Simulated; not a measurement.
**MgTl: response to strain**

MgTl is deformed so: equal xx and yy strain of -2 %. What stress and forces result, by LAPW, PAW and all-electron datasets made for the crystal?

Program: an electronic-structure code. Level of theory: DFT LDA, scalar-relativistic. These are calculated values, not measurements.

## (1) The starting structure

Symmetry: Pm-3m, No. 221, cubic system. The conventional cell has a = 3.635 Å, b = 3.635 Å, c = 3.635 Å, α = 90.00°, β = 90.00°, γ = 90.00°. Around Mg (site symmetry m-3m) lie 8 Tl at 3.15 Å. Around Tl (site symmetry m-3m) lie 8 Mg at 3.15 Å.

Structure file:

```
Mg Tl
1.0
     3.63500    0.00000    0.00000
     0.00000    3.63500    0.00000
     0.00000    0.00000    3.63500
Mg Tl
1 1
Direct
  0.00000 0.00000 0.00000
  0.50000 0.50000 0.50000
```

Atoms are numbered in the order of the input: Mg1, Tl2.

## (2) The deformed structure

Space group Pm-3m before, P4/mmm after.

## (3) LAPW, all electrons

input.yaml reads:

```yaml
crystal:
  lattice:
    - [3.5623, 0.0, 0.0]
    - [0.0, 3.5623, 0.0]
    - [0.0, 0.0, 3.635]
  atoms:
    - { symbol: Mg, position: [0.0, 0.0, 0.0] }
    - { symbol: Tl, position: [0.5, 0.5, 0.5] }
kpoints:
  mp_grid: { grid: [9, 9, 9] }
  band_path:
    path:
      - [0.0, 0.0, 0.0]
      - [0.0, 0.5, 0.0]
      - [0.5, 0.5, 0.0]
      - [0.0, 0.0, 0.0]
      - [0.0, 0.0, 0.5]
      - [0.0, 0.5, 0.5]
      - [0.5, 0.5, 0.5]
      - [0.0, 0.0, 0.5]
      - [0.0, 0.5, 0.0]
    npoints: 5
scf:
  occupations: { method: fermi_dirac, width: 0.05 }
hamiltonian:
  xc: lda
  pseudopotentials: { kind: all_electron, lapw: { basis_error: 0.0005 } }
output:
  forces: true
  stress: true
  eigenvalues: true
```

Run with:

```
$ dft run input.yaml --threads 1 --pin off --max-ram 3072MiB --backend cpu --events-out ev --progress --plain --runs-dir out
```

Standard output:

```text
LAPW: plane waves up to 6.804 Å⁻¹, error target 5.0e-4 eV per atom; small_component_spin mean_spin; Mg in spheres of 1.387 Å, 10 of its electrons in bands, Dirac shells []; Tl in spheres of 1.720 Å, 35 of its electrons in bands, Dirac shells []
Engine: dft
Pseudopotentials: kind: all_electron
Pseudopotential: Mg, LAPW, valence charge 10, Koelling and Harmon's equation, gaussian nucleus
Pseudopotential: Tl, LAPW, valence charge 35, Koelling and Harmon's equation, gaussian nucleus
Functional definition: SPW92
  exchange = slater_x
  correlation = pw_c
Crystal: 2 atoms, lattice volume = 46.128 Å³
Basis set: ecut = 176.40217855062554 eV, 251 PW (Γ), exchange–correlation at level 2
Bands: 27, of which v1, the nominal top of the filled ones, is band 23 counted from 1 (22 counted from 0)
Symmetry: 16 space group operations
Space group: P4/mmm (ITA 123), of the structure as read, at distance tolerance 3.6e-5 Å
k-points: 75 of 729
Non-local potential: Mg, projectors of the file, none
Non-local potential: Tl, projectors of the file, none
Initial density: superposition of atomic densities (chi_scale 0.1, normalization cell, long waves kept (reshape's long-wave potential 0.00 eV rms))
Initial wavefunctions: plane waves of lowest kinetic energy (no species holds an atomic orbital)
Functional: x = slater, c = lda
iter 1 solved again at ethr=2.96e-4 eV; its pass at ethr=1.00e-1 eV (dr2=1.33e-1 eV) is discarded
SCF iter   1: F=—  HF=-555908.469565 eV  |F-HF|=—  |Δ(HF+E_count)|=         —  Δρ=1.20e-2  dr2=1.33e-1  ethr=2.96e-4  ⟨swp⟩=2.8  Hψ=13050  notcnv=0
preconditioner: auto → Kerker (q_TF=auto, 2.717 Å⁻¹)  [metal: Δε(μ)=0.105 eV  Ē_g=13.617 eV  σ=0.050 eV  W_gap=0.40  n_scr=18 (ndim 8)  ℏωp=21.2 eV  f_vac=0.000  D(μ)=0.78/eV (n_scr^D=2)]
SCF iter   2: F=—  HF=-555908.403366 eV  |F-HF|=—  |Δ(HF+E_count)|=   6.62e-2  Δρ=9.81e-3  dr2=1.07e-1  ethr=2.96e-4  ⟨swp⟩=2.0  Hψ=6075  notcnv=0
SCF iter   3: F=—  HF=-555908.376959 eV  |F-HF|=—  |Δ(HF+E_count)|=   2.64e-2  Δρ=6.90e-3  dr2=5.58e-2  ethr=2.38e-4  ⟨swp⟩=2.0  Hψ=5888  notcnv=0
SCF iter   4: F=—  HF=-555908.362238 eV  |F-HF|=—  |Δ(HF+E_count)|=   1.47e-2  Δρ=3.23e-3  dr2=1.34e-2  ethr=1.24e-4  ⟨swp⟩=2.0  Hψ=5879  notcnv=0
SCF iter   5: F=—  HF=-555908.360002 eV  |F-HF|=—  |Δ(HF+E_count)|=   2.24e-3  Δρ=1.12e-3  dr2=1.59e-3  ethr=2.97e-5  ⟨swp⟩=2.0  Hψ=6005  notcnv=0
iter 6 solved again at ethr=1.79e-7 eV; its pass at ethr=3.53e-6 eV (dr2=8.07e-5 eV) is discarded
SCF iter   6: F=—  HF=-555908.358673 eV  |F-HF|=—  |Δ(HF+E_count)|=   1.33e-3  Δρ=3.68e-4  dr2=8.06e-5  ethr=1.79e-7  ⟨swp⟩=2.0  Hψ=10169  notcnv=0
SCF iter   7: F=—  HF=-555908.358681 eV  |F-HF|=—  |Δ(HF+E_count)|=   8.04e-6  Δρ=1.29e-4  dr2=1.22e-5  ethr=1.79e-7  ⟨swp⟩=2.0  Hψ=5995  notcnv=0
SCF iter   8: F=—  HF=-555908.358681 eV  |F-HF|=—  |Δ(HF+E_count)|=   1.57e-7  Δρ=3.66e-5  dr2=6.87e-7  ethr=2.70e-8  ⟨swp⟩=2.0  Hψ=5995  notcnv=0
SCF iter   9: F=—  HF=-555908.358682 eV  |F-HF|=—  |Δ(HF+E_count)|=   1.25e-7  Δρ=9.86e-6  dr2=5.57e-8  ethr=1.53e-9  ⟨swp⟩=2.0  Hψ=5995  notcnv=0
SCF iter  10: F=-555908.358681 eV  HF=-555908.358681 eV  |F-HF|=1.40e-9  |Δ(HF+E_count)|=   1.38e-7  Δρ=3.72e-6  dr2=5.51e-9  ethr=1.24e-10  ⟨swp⟩=2.0  Hψ=5995  notcnv=0
SCF 1 converged in 10 iterations: F = -555908.358681 eV  dr2 = 5.51e-9
NSCF: frozen V_eff on 41 k-points
SCF converged after 10 iterations
Free energy (F): -555908.358681 eV
Harris-Foulkes:  -555908.358681 eV  (|F-HF|=1.40e-9)
Internal energy: -555908.351902 eV  (E = F + TS)
E sigma→0 (E₀):  -555908.355292 eV
Entropy (-TS):   -0.006779 eV (-3.390 meV/atom)
Fermi energy:    12.703131 eV
--- Per-component energies (eV) ---
  E_band       = -2209.892690
  E_kinetic    = 637453.228985
  E_xc         = -10482.711025
  E_electrostatic = -1182878.869862  (all electrons and nuclei)
  E_smearing   = -0.006779  (= −TS)
  E_closure    = 0.000000  (closes the sum)
  E_atoms      = -555903.429828  (free atoms, spherical and without spin; not in F)
  Σ components = -555908.358681   (vs F -555908.358681, Δ=0.00e0)
  Basis errors (estimates in eV, not in F): energy 1.2e-4 per atom: plane waves 1.1e-4 (5.8e-5 summed), levels above the bands 3.6e-32, relativity 3.0e-9, radial functions 7.1e-6, core shells 5.0e-9; eigenvalues (radial functions only) 8.6e-7; not estimated: angular momenta, meshes, grids; target (lapw.basis_error) 5.0e-4; muffin-tin radii Mg 1.387 Å, Tl 1.720 Å
--- Forces (eV/Å), atoms counted from 1 ---
  atom   1  Mg     0.00000000     0.00000000     0.00000000
  atom   2  Tl     0.00000000     0.00000000     0.00000000
  max |Σ_I F_I| component: 1.60e-31 eV/Å
--- Stress (GPa, compression-positive) ---
       -0.977310       0.000000       0.000000
        0.000000      -0.977310       0.000000
        0.000000       0.000000      -0.696316
  P = ⅓ Tr σ = -0.8836 GPa (-8.836 kbar)
--- Band table (eV; the first three rows and the last of 75) ---
  k-point 0: bands = ["-114.2929", "-97.6971", "-97.6936", "-97.6936", "-97.6935", "-97.6907", "-97.6907", "-97.6898", "-63.2861", "-59.3757", "-59.3757", "-59.3732", "-30.7042", "-30.7018", "-30.7018", "0.7988", "0.8271", "1.2069", "1.2069", "1.2192", "2.7725", "14.7842", "15.2431", "15.2431", "16.2504", "18.0188", "18.1784"]
  k-point 1: bands = ["-114.2929", "-97.6971", "-97.6936", "-97.6936", "-97.6935", "-97.6907", "-97.6907", "-97.6898", "-63.2861", "-59.3757", "-59.3757", "-59.3734", "-30.7046", "-30.7018", "-30.7018", "0.8029", "0.8605", "1.1915", "1.1915", "1.2208", "2.9177", "13.1397", "15.4066", "15.4066", "17.0772", "18.2327", "19.1609"]
  k-point 2: bands = ["-114.2929", "-97.6971", "-97.6936", "-97.6936", "-97.6935", "-97.6907", "-97.6907", "-97.6898", "-63.2861", "-59.3756", "-59.3756", "-59.3739", "-30.7057", "-30.7017", "-30.7017", "0.8134", "0.9396", "1.1529", "1.1529", "1.2249", "3.3563", "11.0258", "15.8779", "15.8779", "17.5842", "18.3866", "21.7290"]
  k-point 74: bands = ["-114.2928", "-97.6971", "-97.6936", "-97.6936", "-97.6935", "-97.6907", "-97.6907", "-97.6898", "-63.2856", "-59.3777", "-59.3777", "-59.3745", "-30.7069", "-30.7056", "-30.7056", "0.8662", "0.8813", "0.8841", "1.4043", "1.4242", "8.5978", "12.1468", "12.2211", "12.2691", "14.4518", "15.0465", "15.1274"]
```

Run time: 21 s. Hardware: 1 thread of Arm Neoverse V1, shared host; peak memory 0.38 GiB.

This run gives: pressure -0.88 GPa; no gap.

## (4) PAW on the default files

input.yaml reads:

```yaml
crystal:
  lattice:
    - [3.5623, 0.0, 0.0]
    - [0.0, 3.5623, 0.0]
    - [0.0, 0.0, 3.635]
  atoms:
    - { symbol: Mg, position: [0.0, 0.0, 0.0] }
    - { symbol: Tl, position: [0.5, 0.5, 0.5] }
kpoints:
  mp_grid: { grid: [9, 9, 9] }
scf:
  occupations: { method: fermi_dirac, width: 0.05 }
hamiltonian:
  xc: lda
  pseudopotentials: { kind: paw }
output:
  forces: true
  stress: true
  eigenvalues: true
  efg: { contact_densities: true }
  write_density: true
  write_potential: true
  elf: true
  volumetric_format: npy
```

Run with:

```
$ dft run input.yaml --threads 1 --pin off --max-ram 3072MiB --backend cpu --events-out ev --progress --plain --runs-dir out
```

Standard output:

```text
Tl: output.efg is read without spin–orbit coupling, which moves field gradients at and beside such atoms by some per cent and up to a factor of two; PAW files take it under magnetization.noncollinear and magnetization.spin_orbit
[... 1 set-up line as earlier in the session ...]
Pseudopotentials: kind: paw
Pseudopotential: Mg, paw, valence charge 10, recommended cutoff 420 eV (normal)
Pseudopotential: Tl, paw, valence charge 13, recommended cutoff 420 eV (normal)
[... 3 set-up lines as earlier in the session ...]
Crystal: 2 atoms, lattice volume = 46.128 Å³
Basis set: ecut = 420 eV, 913 PW (Γ)
Bands: 16, of which v1, the nominal top of the filled ones, is band 12 counted from 1 (11 counted from 0)
[... 2 set-up lines as earlier in the session ...]
k-points: 75 of 729
Non-local potential: Mg, projectors of the file, l = 0: 3, l = 1: 2, l = 2: 1
Non-local potential: Tl, projectors of the file, l = 0: 2, l = 1: 2, l = 2: 2, l = 3: 1
PAW form: soft (Blöchl's): semilocal exchange-correlation on the pseudo side does not see the compensation charge
PAW frozen core: Mg, regenerated for the run's functional, and the local potential with it (the file was generated under x = pbe(κ = 0.804, μ = 0.2195149727645171), c = pbe(β = 0.06672455060314922))
PAW frozen core: Tl, regenerated for the run's functional, and the local potential with it (the file was generated under x = pbe(κ = 0.804, μ = 0.2195149727645171), c = pbe(β = 0.06672455060314922))
PAW one-centre angular grid: Mg, 110 points (default); XC on 64 Gauss nodes
PAW one-centre angular grid: Tl, 590 points (default); XC on 64 Gauss nodes
Initial density: superposition of atomic densities (neutral atoms: chi_scale 0, normalization atom), corrected by the library's trained network
Initial wavefunctions: pseudopotential atomic-orbital guess
[... 1 set-up line as earlier in the session ...]
SCF iter   1: F=—  HF=-13048.435677 eV  |F-HF|=—  |Δ(HF+E_count)|=         —  Δρ=6.45e-3  dr2=1.52e-2  ethr=1.77e-3  ⟨swp⟩=6.0  Hψ=6017  notcnv=0
preconditioner: auto → none  [metal: Δε(μ)=0.010 eV  Ē_g=13.803 eV  σ=0.050 eV  W_gap=0.05  n_scr=6 (ndim 8)  ℏωp=21.2 eV  f_vac=0.000  D(μ)=0.78/eV (n_scr^D=2)  sad-step TF]
SCF iter   2: F=—  HF=-13048.427341 eV  |F-HF|=—  |Δ(HF+E_count)|=   8.34e-3  Δρ=2.91e-3  dr2=4.69e-3  ethr=6.59e-5  ⟨swp⟩=2.2  Hψ=2946  notcnv=0  defer=21
SCF iter   3: F=—  HF=-13048.425146 eV  |F-HF|=—  |Δ(HF+E_count)|=   2.20e-3  Δρ=4.18e-4  dr2=6.65e-5  ethr=2.04e-5  ⟨swp⟩=2.0  Hψ=2272  notcnv=0  defer=21
SCF iter   4: F=—  HF=-13048.425125 eV  |F-HF|=—  |Δ(HF+E_count)|=   2.07e-5  Δρ=1.59e-4  dr2=1.09e-5  ethr=2.89e-7  ⟨swp⟩=2.0  Hψ=2005  notcnv=0  defer=21
SCF iter   5: F=—  HF=-13048.425121 eV  |F-HF|=—  |Δ(HF+E_count)|=   3.71e-6  Δρ=3.28e-5  dr2=4.35e-7  ethr=4.72e-8  ⟨swp⟩=2.0  Hψ=1732  notcnv=0  defer=21
SCF iter   6: F=—  HF=-13048.425121 eV  |F-HF|=—  |Δ(HF+E_count)|=   2.48e-7  Δρ=1.09e-5  dr2=1.10e-7  ethr=4.35e-10  ⟨swp⟩=9.9  Hψ=8304  notcnv=0
SCF iter   7: F=-13048.425121 eV  HF=-13048.425121 eV  |F-HF|=7.07e-9  |Δ(HF+E_count)|=   4.49e-8  Δρ=3.21e-6  dr2=8.64e-9  ethr=4.35e-10  ⟨swp⟩=7.0  Hψ=6056  notcnv=0
SCF 1 converged in 7 iterations: F = -13048.425121 eV  dr2 = 8.64e-9
SCF converged after 7 iterations
Free energy (F): -13048.425121 eV
Harris-Foulkes:  -13048.425121 eV  (|F-HF|=7.07e-9)
Internal energy: -13048.418344 eV  (E = F + TS)
E sigma→0 (E₀):  -13048.421733 eV
Entropy (-TS):   -0.006777 eV (-3.389 meV/atom)
Fermi energy:    9.585931 eV
--- Per-component energies (eV) ---
  E_band       = -329.191699
  E_kinetic    = 410.529521
  E_local      = -2383.760081  (includes V_loc(G=0)·N_el)
  E_nonlocal   = 417.303550
  E_hartree    = 856.534015
  E_xc         = -258.118551
  E_vxc        = -181.128808  (∫ρ·V_xc dr)
  E_paw        = -10140.124785  (= ΣΔE_a)
  E_vpaw       = -305.201772  (= ΣTr[D̂ρ^β])
  E_aug_tail   = 0.000032  (compensation charges beyond the density's cutoff)
  E_ewald      = -1950.790963
  E_core_change = 0.008919  (= ΣΔE_core)
  E_smearing   = -0.006777  (= −TS)
  E_closure    = 0.000000  (closes the sum)
  Σ components = -13048.425121   (vs F -13048.425121, Δ=0.00e0)
--- Forces (eV/Å), atoms counted from 1 ---
  atom   1  Mg    -0.00000000     0.00000000     0.00000000
  atom   2  Tl     0.00000000     0.00000000     0.00000000
  max |Σ_I F_I| component: 3.11e-29 eV/Å
--- Stress (GPa, compression-positive) ---
       -0.994084       0.000000       0.000000
        0.000000      -0.994084       0.000000
        0.000000       0.000000      -0.713140
  P = ⅓ Tr σ = -0.9004 GPa (-9.004 kbar)
--- PAW observables at the nuclei: V_zz in 10²¹ V/m², potentials from the cell's mean, atoms counted from 1 ---
  atom   1  Mg V_zz =    +0.048654   η = 0.0000   by run symmetry: allowed
            electrostatic potential = -1104.574617 V   contact ρ = 7717.235244 e/Å³
  atom   2  Tl V_zz =    -1.834302   η = 0.0000   by run symmetry: allowed
            electrostatic potential = -17132.711132 V   contact ρ = 15225207.946031 e/Å³
--- Band table (eV; the first three rows and the last of 75) ---
  k-point 0: bands = ["-66.4111", "-33.8373", "-33.8349", "-33.8349", "-2.3212", "-2.2926", "-1.9137", "-1.9137", "-1.9016", "-0.3449", "11.6673", "12.1261", "12.1261", "13.1283", "14.9004", "15.0598"]
  k-point 1: bands = ["-66.4111", "-33.8378", "-33.8349", "-33.8349", "-2.3171", "-2.2593", "-1.9290", "-1.9290", "-1.9000", "-0.1997", "10.0225", "12.2896", "12.2896", "13.9555", "15.1141", "16.0421"]
  k-point 2: bands = ["-66.4111", "-33.8388", "-33.8348", "-33.8348", "-2.3066", "-2.1802", "-1.9676", "-1.9676", "-1.8959", "0.2389", "7.9090", "12.7608", "12.7608", "14.4628", "15.2679", "18.6083"]
  k-point 74: bands = ["-66.4106", "-33.8401", "-33.8387", "-33.8387", "-2.2540", "-2.2388", "-2.2359", "-1.7161", "-1.6966", "5.4786", "9.0300", "9.1051", "9.1530", "11.3335", "11.9283", "12.0091"]
```

Run time: 5.9 s. Hardware: 1 thread of Arm Neoverse V1, shared host; peak memory 0.38 GiB.

Read from it: pressure -0.90 GPa; no gap; Vzz Mg1 0.05 (η = 0.00), Tl2 -1.83 (η = 0.00) (10²¹ V/m²).

Density in a lattice plane of the grid's cell (edges 3.56 and 3.63 Å, at 0.000 of the third edge), which holds Mg.

Ten even steps from '0' (0.07 e/Å³) to '9' (31.36 e/Å³):
```
764100000000000000000146
321000000000000000000012
100000000000000000000000
000000000000000000000000
000000000000000000000000
000000000000000000000000
000000000000000000000000
000000000000000000000000
000000000000000000000000
000000000000000000000000
000000000000000000000000
000000000000000000000000
000000000000000000000000
000000000000000000000000
000000000000000000000000
000000000000000000000000
100000000000000000000000
321000000000000000000012
764100000000000000000146
985200000000000000000258
```
Columns run along the first of these edges and rows up along the second, over one cell in 24 and 20 even steps from the bottom left corner. Atoms in the plane (fractional): Mg at (0.00, 0.00).

ELF in the same plane.

Values, 12 rows by 12 columns:
```
0.34 0.41 0.27 0.06 0.18 0.30 0.31 0.30 0.18 0.06 0.27 0.41
0.35 0.26 0.08 0.10 0.26 0.30 0.28 0.30 0.26 0.10 0.08 0.26
0.06 0.06 0.09 0.22 0.29 0.27 0.25 0.27 0.29 0.22 0.09 0.06
0.16 0.19 0.25 0.28 0.26 0.23 0.22 0.23 0.26 0.28 0.25 0.19
0.28 0.28 0.28 0.26 0.23 0.21 0.20 0.21 0.23 0.26 0.28 0.28
0.28 0.28 0.27 0.24 0.22 0.20 0.19 0.20 0.22 0.24 0.27 0.28
0.28 0.28 0.28 0.26 0.23 0.21 0.20 0.21 0.23 0.26 0.28 0.28
0.16 0.19 0.25 0.28 0.26 0.23 0.22 0.23 0.26 0.28 0.25 0.19
0.06 0.06 0.09 0.22 0.29 0.27 0.25 0.27 0.29 0.22 0.09 0.06
0.35 0.26 0.08 0.10 0.26 0.30 0.28 0.30 0.26 0.10 0.08 0.26
0.34 0.41 0.27 0.06 0.18 0.30 0.31 0.30 0.18 0.06 0.27 0.41
0.17 0.34 0.38 0.08 0.15 0.30 0.31 0.30 0.15 0.08 0.38 0.34
```
Columns run along the first of these edges and rows up along the second, over one cell in 12 and 12 even steps from the bottom left corner. Atoms in the plane (fractional): Mg at (0.00, 0.00).

Both are smooth fields of the valence electrons: close to the nuclei they are not physical.

(Continued in part 2 of 2.)
